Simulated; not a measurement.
# SiO2: Cl on a O site

Aim: put Cl on a O site into a supercell of SiO2 (P4_32_12 host), relax it, and see where its spin, its levels and any extra charge sit.

Computed with an electronic-structure code (DFT PBE, scalar-relativistic, plane waves, PAW, unless a step's input says otherwise).

## Step 1: Starting point

It takes space group P4_32_12 (No. 96, tetragonal). The conventional cell has a = 4.933 Å, b = 4.933 Å, c = 6.465 Å, α = 90.00°, β = 90.00°, γ = 90.00°. Around Si (site symmetry 2) lie 4 O at 1.62 Å. Around O (site symmetry 1) lie 2 Si at 1.62 Å.

As a file:

```
Si O
1.0
    -4.93290    4.93290    6.46450
     4.93290   -4.93290    6.46450
     4.93290    4.93290   -6.46450
Si O
16 32
Direct
  0.65885 0.15885 0.31771
  0.15885 0.65885 0.31771
  0.15885 0.15885 0.81771
  0.65885 0.65885 0.81771
  0.78385 0.46615 0.00000
  0.28385 0.96615 0.00000
  0.28385 0.46615 0.50000
  0.78385 0.96615 0.50000
  0.09115 0.09115 0.18230
  0.59115 0.59115 0.18230
  0.59115 0.09115 0.68229
  0.09115 0.59115 0.68229
  0.71615 0.03385 0.00000
  0.21615 0.53385 0.00000
  0.21615 0.03385 0.50000
  0.71615 0.53385 0.50000
  0.08325 0.03513 0.31645
  0.58325 0.53514 0.31645
  0.58325 0.03513 0.81646
  0.08325 0.53514 0.81646
  0.66014 0.34368 0.45188
  0.16013 0.84368 0.45188
  0.16013 0.34368 0.95188
  0.66014 0.84368 0.95188
  0.46868 0.01680 0.18355
  0.96868 0.51680 0.18355
  0.96868 0.01680 0.68354
  0.46868 0.51680 0.68354
  0.64180 0.45825 0.04811
  0.14180 0.95825 0.04811
  0.14180 0.45825 0.54812
  0.64180 0.95825 0.54812
  0.79175 0.10820 0.45188
  0.29175 0.60820 0.45188
  0.29175 0.10820 0.95188
  0.79175 0.60820 0.95188
  0.71486 0.16675 0.18355
  0.21487 0.66675 0.18355
  0.21487 0.16675 0.68354
  0.71486 0.66675 0.68354
  0.90632 0.08987 0.04811
  0.40632 0.58986 0.04811
  0.40632 0.08987 0.54812
  0.90632 0.58986 0.54812
  0.23320 0.28132 0.31645
  0.73320 0.78132 0.31645
  0.73320 0.28132 0.81646
  0.23320 0.78132 0.81646
```

The runs take a perfect supercell of 48 atoms; the defect goes to fractional position (0.083, 0.035, 0.317).

## Step 2: The perfect supercell

input.yaml

```yaml
crystal:
  lattice:
    - [-4.9329, 4.9329, 6.4645]
    - [4.9329, -4.9329, 6.4645]
    - [4.9329, 4.9329, -6.4645]
  atoms:
    - { symbol: Si, position: [0.658853, 0.158852, 0.317705] }
    - { symbol: Si, position: [0.158852, 0.658853, 0.317705] }
    - { symbol: Si, position: [0.158852, 0.158852, 0.817705] }
    - { symbol: Si, position: [0.658853, 0.658853, 0.817705] }
    - { symbol: Si, position: [0.783853, 0.466148, 0.0] }
    - { symbol: Si, position: [0.283852, 0.966147, 0.0] }
    - { symbol: Si, position: [0.283852, 0.466148, 0.5] }
    - { symbol: Si, position: [0.783853, 0.966147, 0.5] }
    - { symbol: Si, position: [0.091148, 0.091148, 0.182295] }
    - { symbol: Si, position: [0.591148, 0.591148, 0.182295] }
    - { symbol: Si, position: [0.591148, 0.091148, 0.682295] }
    - { symbol: Si, position: [0.091148, 0.591148, 0.682295] }
    - { symbol: Si, position: [0.716147, 0.033853, 0.0] }
    - { symbol: Si, position: [0.216148, 0.533853, 0.0] }
    - { symbol: Si, position: [0.216148, 0.033853, 0.5] }
    - { symbol: Si, position: [0.716147, 0.533853, 0.5] }
    - { symbol: O, position: [0.08325, 0.035135, 0.316455] }
    - { symbol: O, position: [0.58325, 0.535135, 0.316455] }
    - { symbol: O, position: [0.58325, 0.035135, 0.816455] }
    - { symbol: O, position: [0.08325, 0.535135, 0.816455] }
    - { symbol: O, position: [0.660135, 0.34368, 0.451885] }
    - { symbol: O, position: [0.160135, 0.84368, 0.451885] }
    - { symbol: O, position: [0.160135, 0.34368, 0.951885] }
    - { symbol: O, position: [0.660135, 0.84368, 0.951885] }
    - { symbol: O, position: [0.46868, 0.016795, 0.183545] }
    - { symbol: O, position: [0.96868, 0.516795, 0.183545] }
    - { symbol: O, position: [0.96868, 0.016795, 0.683545] }
    - { symbol: O, position: [0.46868, 0.516795, 0.683545] }
    - { symbol: O, position: [0.641795, 0.45825, 0.048115] }
    - { symbol: O, position: [0.141795, 0.95825, 0.048115] }
    - { symbol: O, position: [0.141795, 0.45825, 0.548115] }
    - { symbol: O, position: [0.641795, 0.95825, 0.548115] }
    - { symbol: O, position: [0.79175, 0.108205, 0.451885] }
    - { symbol: O, position: [0.29175, 0.608205, 0.451885] }
    - { symbol: O, position: [0.29175, 0.108205, 0.951885] }
    - { symbol: O, position: [0.79175, 0.608205, 0.951885] }
    - { symbol: O, position: [0.714865, 0.16675, 0.183545] }
    - { symbol: O, position: [0.214865, 0.66675, 0.183545] }
    - { symbol: O, position: [0.214865, 0.16675, 0.683545] }
    - { symbol: O, position: [0.714865, 0.66675, 0.683545] }
    - { symbol: O, position: [0.90632, 0.089865, 0.048115] }
    - { symbol: O, position: [0.40632, 0.589865, 0.048115] }
    - { symbol: O, position: [0.40632, 0.089865, 0.548115] }
    - { symbol: O, position: [0.90632, 0.589865, 0.548115] }
    - { symbol: O, position: [0.233205, 0.28132, 0.316455] }
    - { symbol: O, position: [0.733205, 0.78132, 0.316455] }
    - { symbol: O, position: [0.733205, 0.28132, 0.816455] }
    - { symbol: O, position: [0.233205, 0.78132, 0.816455] }
basis:
  ecutwfc: 420
  fft_grid_basis: typed
kpoints:
  mp_grid: { grid: [2, 2, 2] }
hamiltonian:
  xc: pbe
  pseudopotentials: { kind: paw }
scf:
  occupations: { method: gaussian, width: 0.05 }
output:
  forces: true
  stress: false
  eigenvalues: true
  bader: false
  write_density: true
  volumetric_format: npy
```

Started as:

```sh
$ dft run input.yaml --threads 4 --pin off --max-ram 10240MiB --backend cpu --events-out ev --progress --plain --runs-dir out
```

What it wrote, shortened:

```text
Warning: the atoms were moved onto the symmetric positions of the space group found under crystal.symmetry.tolerance 1.0e-5 (fractional; no operation is sought that the atoms, as they stand in a round, miss by more than twice it, and no atom is moved by as much as it), and the run uses [...]
Warning: RAYON_NUM_THREADS=4 ignored (pool sized by the plan → 4); use --threads N
[...]
Pseudopotentials: kind: paw
Pseudopotential: Si, paw, valence charge 4, recommended cutoff 420 eV (normal), Si.paw
Pseudopotential: O, paw, valence charge 6, recommended cutoff 420 eV (normal), O.paw
Functional definition: PBE
[...]
Crystal: 48 atoms, lattice volume = 629.216 Å³
Basis set: ecut = 420 eV, 12345 PW (Γ), exchange–correlation on 128×128×128 points (8 copies of the dense FFT grid, shifted against one another)
[...]
k-points: 4 of 8
[...]
SCF iter   1: F=—  HF=-28384.418584 eV  |F-HF|=—  |Δ(HF+E_count)|=         —  Δρ=1.17e-3  dr2=2.31e-3  ethr=1.77e-3  ⟨swp⟩=6.0  Hψ=3325  notcnv=0  defer=81
[...]
SCF iter   6: F=-28384.442206 eV  HF=-28384.442206 eV  |F-HF|=5.36e-8  |Δ(HF+E_count)|=   3.35e-6  Δρ=3.65e-6  dr2=6.84e-8  ethr=3.91e-11  ⟨swp⟩=10.8  Hψ=3117  notcnv=0
[...]
SCF converged after 6 iterations
Free energy (F): -28384.442206 eV
[...]
E sigma→0 (E₀):  -28384.442206 eV
Fermi energy:    5.081866 eV
[...]
--- Forces (eV/Å), atoms counted from 1 ---
  atom   1  Si    -0.02399685    -0.02399685     0.00000000
  atom   2  Si    -0.02399685    -0.02399685    -0.00000000
  atom   3  Si    -0.02399685    -0.02399685     0.00000000
  atom   4  Si    -0.02399685    -0.02399685    -0.00000000
  atom   5  Si     0.02399685    -0.02399685    -0.00000000
  atom   6  Si     0.02399685    -0.02399685     0.00000000
  atom   7  Si     0.02399685    -0.02399685     0.00000000
  atom   8  Si     0.02399685    -0.02399685     0.00000000
[...]
--- Band table (eV) ---
[...]
```

Wall time 6.4 s (4 threads of Arm Neoverse V2, shared host); peak memory 2.2 GiB.

## Step 3: Relaxing the defect cell

Atoms within 3.2 Å of the site are nudged at random by about 0.03 Å, and the nearest get small starting moments, so that symmetry and spin can break.

input.yaml, as its differences from that of step 2:

```diff
@@ -14,3 +14,3 @@
     - { symbol: Si, position: [0.783853, 0.966147, 0.5] }
-    - { symbol: Si, position: [0.091148, 0.091148, 0.182295] }
+    - { symbol: Si, position: [0.0857317613, 0.0925598744, 0.1795185738], spin: 0.5 }
     - { symbol: Si, position: [0.591148, 0.591148, 0.182295] }
@@ -20,5 +20,5 @@
     - { symbol: Si, position: [0.216148, 0.533853, 0.0] }
-    - { symbol: Si, position: [0.216148, 0.033853, 0.5] }
+    - { symbol: Si, position: [0.2117311766, 0.0292869224, 0.4953226787], spin: 0.5 }
     - { symbol: Si, position: [0.716147, 0.533853, 0.5] }
-    - { symbol: O, position: [0.08325, 0.035135, 0.316455] }
+    - { symbol: Cl, position: [0.0908249248, 0.0386013651, 0.3201265279], spin: 0.5 }
     - { symbol: O, position: [0.58325, 0.535135, 0.316455] }
@@ -27,3 +27,3 @@
     - { symbol: O, position: [0.660135, 0.34368, 0.451885] }
-    - { symbol: O, position: [0.160135, 0.84368, 0.451885] }
+    - { symbol: O, position: [0.1613135222, 0.8459402782, 0.4553563711], spin: 0.5 }
     - { symbol: O, position: [0.160135, 0.34368, 0.951885] }
@@ -35,3 +35,3 @@
     - { symbol: O, position: [0.641795, 0.45825, 0.048115] }
-    - { symbol: O, position: [0.141795, 0.95825, 0.048115] }
+    - { symbol: O, position: [0.1370477899, 0.9506390698, 0.0446724045], spin: 0.5 }
     - { symbol: O, position: [0.141795, 0.45825, 0.548115] }
@@ -44,9 +44,9 @@
     - { symbol: O, position: [0.214865, 0.66675, 0.183545] }
-    - { symbol: O, position: [0.214865, 0.16675, 0.683545] }
+    - { symbol: O, position: [0.2145113731, 0.1638827552, 0.6837184376], spin: 0.5 }
     - { symbol: O, position: [0.714865, 0.66675, 0.683545] }
-    - { symbol: O, position: [0.90632, 0.089865, 0.048115] }
+    - { symbol: O, position: [0.9035483487, 0.0883333768, 0.0509950016], spin: 0.5 }
     - { symbol: O, position: [0.40632, 0.589865, 0.048115] }
-    - { symbol: O, position: [0.40632, 0.089865, 0.548115] }
+    - { symbol: O, position: [0.4039862963, 0.092901546, 0.5469270774], spin: 0.5 }
     - { symbol: O, position: [0.90632, 0.589865, 0.548115] }
-    - { symbol: O, position: [0.233205, 0.28132, 0.316455] }
+    - { symbol: O, position: [0.2303336307, 0.2787461045, 0.3140454253], spin: 0.5 }
     - { symbol: O, position: [0.733205, 0.78132, 0.316455] }
@@ -54,2 +54,4 @@
     - { symbol: O, position: [0.233205, 0.78132, 0.816455] }
+magnetization:
+  spin_polarized: true
 basis:
@@ -67,5 +69,10 @@
   stress: false
-  eigenvalues: true
+  eigenvalues: false
   bader: false
-  write_density: true
+  write_density: false
   volumetric_format: npy
+  populations: true
+relax:
+  adjacent_minimum: "off"
+  max_steps: 30
+  f_tol: 0.05
```

Started as:

```sh
$ dft run input.yaml --threads 4 --pin off --max-ram 10240MiB --backend cpu --events-out ev --progress --plain --runs-dir out
```

What it wrote:

```text
settings of this run that can trade accuracy for cost: output.eigenvalues: false. Do not mix this run's numbers with those of runs without the same settings; the input reference describes each key
Warning: RAYON_NUM_THREADS=4 ignored (pool sized by the plan → 4); use --threads N
Engine: dft, aarch64-unknown-linux-gnu
Pseudopotentials: kind: paw
Pseudopotential: Si, paw, valence charge 4, recommended cutoff 420 eV (normal), Si.paw
Pseudopotential: Cl, paw, valence charge 7, recommended cutoff 420 eV (normal), Cl.paw
Pseudopotential: O, paw, valence charge 6, recommended cutoff 420 eV (normal), O.paw
Functional definition: PBE
  parameter kappa = 0.804
  parameter beta = 0.06672455060314922
  exchange = pbe_x(kappa = kappa, mu = beta*pi^2/3)
  correlation = pbe_c(beta = beta)
Crystal: 48 atoms, lattice volume = 629.216 Å³
Basis set: ecut = 420 eV, 12345 PW (Γ), exchange–correlation on 128×128×128 points (8 copies of the dense FFT grid, shifted against one another)
Bands: 179, of which v1, the nominal top of the filled ones, is band 129 counted from 1 (128 counted from 0)
Symmetry: 1 space group operations
Space group: P1 (ITA 1), of the structure as read, at distance tolerance 8.6e-5 Å
Magnetic group: BNS 1.1 (UNI 1), of the structure as read, at distance tolerance 8.6e-5 Å
k-points: 8
Non-local potential: Si, projectors of the file, l = 0: 2, l = 1: 2, l = 2: 2
Non-local potential: Cl, projectors of the file, l = 0: 2, l = 1: 2, l = 2: 2
Non-local potential: O, projectors of the file, l = 0: 2, l = 1: 2, l = 2: 1
PAW form: soft (Blöchl's): semilocal exchange-correlation on the pseudo side does not see the compensation charge
PAW one-centre angular grid: Si, 110 points (default); XC on 64 Gauss nodes
PAW one-centre angular grid: Cl, 110 points (default); XC on 64 Gauss nodes
PAW one-centre angular grid: O, 110 points (default); XC on 64 Gauss nodes
Initial density: superposition of atomic densities (chi_scale 0.1, normalization cell, long waves kept (reshape's long-wave potential 0.21 eV rms))
Starting moments: Σ|m| = 4.5 μB on 9 of 48 sites
Initial wavefunctions: pseudopotential atomic-orbital guess
Functional: x = pbe(κ = 0.804, μ = 0.2195149727645171), c = pbe(β = 0.06672455060314922)
SCF iter   1: F=—  HF=-28907.297658 eV  |F-HF|=—  |Δ(HF+E_count)|=         —  Δρ=6.88e-2 (↑5.90e-2 ↓6.88e-2)  dr2=9.01e1  dr2_m=1.22e0  M=1.000 μB ∫|m|=1.251 μB  β_m=0.30  ethr=3.10e-3  ⟨swp⟩=7.7  Hψ=14881  notcnv=0  defer=205
preconditioner: auto → Resta (q_TF=auto, 2.350 Å⁻¹)  ε∞=3.1  [insulator: Δε(μ)=0.122 eV  Ē_g=14.139 eV  σ=0.050 eV  W_gap=0.92  n_scr=152 (ndim 8)  ℏωp=20.6 eV  f_vac=0.036  D(μ)=1.77/eV (n_scr^D=0)  ε∞_Penn≈3.1]
spin=Collinear: Resta preconditioning applied to the charge; magnetization (m = ρ↑ − ρ↓) channel mixes plain (no charge-response kernel on spin).
SCF iter   2: F=—  HF=-28886.004695 eV  |F-HF|=—  |Δ(HF+E_count)|=    2.13e1  Δρ=3.40e-2 (↑2.87e-2 ↓3.40e-2)  dr2=2.09e1  dr2_m=6.29e-1  M=0.992 μB ∫|m|=1.162 μB  β_m=0.30  ethr=3.10e-3  ⟨swp⟩=3.0  Hψ=5556  notcnv=0  defer=686
preconditioner: auto → Kerker (q_TF=auto, 2.350 Å⁻¹)  [metal: Δε(μ)=0.037 eV  Ē_g=13.459 eV  σ=0.050 eV  W_gap=0.39  n_scr=152 (ndim 8)  ℏωp=20.6 eV  f_vac=0.043  D(μ)=4.50/eV (n_scr^D=14)]
spin=Collinear: Kerker preconditioning applied to the charge; magnetization (m = ρ↑ − ρ↓) channel mixes plain (no charge-response kernel on spin).
SCF iter   3: F=—  HF=-28881.493854 eV  |F-HF|=—  |Δ(HF+E_count)|=    4.51e0  Δρ=1.82e-2 (↑1.82e-2 ↓1.72e-2)  dr2=2.94e0  dr2_m=3.47e-1  M=0.750 μB ∫|m|=0.936 μB  β_m=0.30  ethr=3.10e-3  ⟨swp⟩=3.0  Hψ=4995  notcnv=0  defer=686
SCF iter   4: F=—  HF=-28881.404382 eV  |F-HF|=—  |Δ(HF+E_count)|=   8.95e-2  Δρ=6.57e-3 (↑5.72e-3 ↓6.57e-3)  dr2=2.38e-1  dr2_m=1.82e-1  M=0.750 μB ∫|m|=0.885 μB  β_m=0.30  ethr=1.14e-3  ⟨swp⟩=2.8  Hψ=4685  notcnv=0  defer=686
[... 121 lines left out ...]
    - { symbol: O, position: [0.5911411208656489, 0.0782116396103644, 0.8403437494018025] }
    - { symbol: O, position: [0.08306849710644364, 0.5586172337799798, 0.8138618893851453] }
    - { symbol: O, position: [0.65862044280949, 0.3490908079759557, 0.44494451668005774] }
    - { symbol: O, position: [0.2563338805514662, 0.8088631678357964, 0.5103948470471205] }
    - { symbol: O, position: [0.13987969861324984, 0.3428486518459481, 0.9124313197946382] }
    - { symbol: O, position: [0.6493476846887707, 0.8507476923357411, 0.9243914277006562] }
    - { symbol: O, position: [0.4686942371728575, 0.02053608646947147, 0.18893578091783061] }
    - { symbol: O, position: [0.9773710692305433, 0.5410596622490542, 0.17459283871888231] }
    - { symbol: O, position: [0.9685679918378746, 0.011515993626807886, 0.6787981238601587] }
    - { symbol: O, position: [0.46604768701177796, 0.5183942174479383, 0.6774677931233022] }
    - { symbol: O, position: [0.6537816118866906, 0.47798232647714867, 0.0389060820760883] }
    - { symbol: O, position: [0.13526183741749193, 0.9352368842451698, 0.07334753993214677] }
    - { symbol: O, position: [0.14645365336335972, 0.4974159898297973, 0.5523211151626123] }
    - { symbol: O, position: [0.6471646845553716, 0.9681142316372559, 0.5645815366270224] }
    - { symbol: O, position: [0.7910574532828664, 0.1200870863552247, 0.46422298091030845] }
    - { symbol: O, position: [0.27238344179990254, 0.5089816803740261, 0.35846124998904366] }
    - { symbol: O, position: [0.258897180040726, 0.1466722521286163, 1.02373031772363] }
    - { symbol: O, position: [0.7960591909998065, 0.6246574928728262, 0.9313157099130769] }
    - { symbol: O, position: [0.7281119674726054, 0.16805656220337795, 0.19223979814739522] }
    - { symbol: O, position: [0.2391839409652763, 0.6671316204242534, 0.18224205993081705] }
    - { symbol: O, position: [0.27584612416780807, 0.1337827699248235, 0.7561590545926702] }
    - { symbol: O, position: [0.6904056182152851, 0.6694227494396124, 0.6476420171809241] }
    - { symbol: O, position: [0.9070899676665346, 0.11085861401705405, 0.024631166201070254] }
    - { symbol: O, position: [0.4015278354052042, 0.5793292766079648, 0.012608753452566512] }
    - { symbol: O, position: [0.40326867386732496, 0.08977705461195355, 0.5523314469331183] }
    - { symbol: O, position: [0.8989221882661615, 0.6038965605746, 0.5368151030733678] }
    - { symbol: O, position: [0.2124782094182985, 0.2366750960386731, 0.3602460564742699] }
    - { symbol: O, position: [0.7167070448833424, 0.7889995192930814, 0.3136343756029878] }
    - { symbol: O, position: [0.737333555420736, 0.3003748436053038, 0.8027325402056125] }
    - { symbol: O, position: [0.22031500784599015, 0.8182582192158221, 0.8219683607649129] }
--- Löwdin populations: 48 sites ---
  site symbol       q [e]    m [muB]
     0     Si      2.2125     0.0018
     1     Si      2.2226     0.0010
     2     Si      2.2141     0.0017
     3     Si      2.2231     0.0031
     4     Si      2.2133     0.0007
     5     Si      2.2349     0.0176
     6     Si      2.2120     0.0093
     7     Si      2.2225     0.0005
     8     Si      2.6913     0.5888
     9     Si      2.2082     0.0002
    10     Si      2.2249     0.0025
    11     Si      2.2084     0.0005
    12     Si      2.2592     0.0167
    13     Si      2.2151     0.0003
    14     Si      2.3697     0.0201
    15     Si      2.2124     0.0004
    16     Cl      7.1056     0.0705
    17      O      6.7823     0.0001
    18      O      6.7838     0.0007
    19      O      6.7820     0.0001
    20      O      6.7844     0.0003
    21      O      6.7730     0.0059
    22      O      6.7839     0.0001
    23      O      6.7820     0.0136
    24      O      6.7808     0.0013
    25      O      6.7846     0.0002
    26      O      6.7840     0.0011
    27      O      6.7812     0.0013
    28      O      6.7871     0.0001
    29      O      6.7638     0.0242
    30      O      6.7930     0.0000
    31      O      6.7798     0.0004
    32      O      6.7858     0.0001
    33      O      6.7830     0.0011
    34      O      6.7814     0.0005
    35      O      6.7832     0.0009
    36      O      6.7841     0.0049
    37      O      6.7804     0.0000
    38      O      6.7727     0.0041
    39      O      6.7843     0.0006
    40      O      6.7562     0.1175
    41      O      6.7828     0.0001
    42      O      6.7629     0.0003
    43      O      6.7842     0.0001
    44      O      6.7692     0.0241
    45      O      6.7925     0.0004
    46      O      6.7764     0.0007
    47      O      6.7816     0.0019
  spilling = 0.013866 (of n_electrons = 257.000000)
settings of this run that can trade accuracy for cost: output.eigenvalues: false. Do not mix this run's numbers with those of runs without the same settings; the input reference describes each key
```

Run time: 8.7 min. Hardware: 4 threads of Arm Neoverse V2, shared host; peak memory 3.2 GiB.

| step | energy from step 1 (eV) | largest force component (eV/Å) |
| --- | --- | --- |
| 1 | 0.000 | 25.522 |
| 2 | -7.165 | 7.857 |
| 3 | -9.383 | 2.338 |
| 4 | -10.195 | 0.836 |
| 5 | -10.368 | 0.920 |
| 6 | -10.539 | 1.397 |
| 7 | -10.748 | 1.103 |
| 8 | -10.882 | 0.736 |
| 9 | -10.920 | 0.256 |
| 10 | -10.964 | 0.394 |
| 11 | -10.961 | 0.687 |
| 12 | -11.021 | 0.075 |
| 13 | -11.039 | 0.155 |
| 14 | -11.056 | 0.197 |
| 15 | -11.062 | 0.118 |
| 16 | -11.058 | 0.375 |
| 17 | -11.074 | 0.057 |
| 18 | -11.080 | 0.049 |

[end of part 1 of 4]
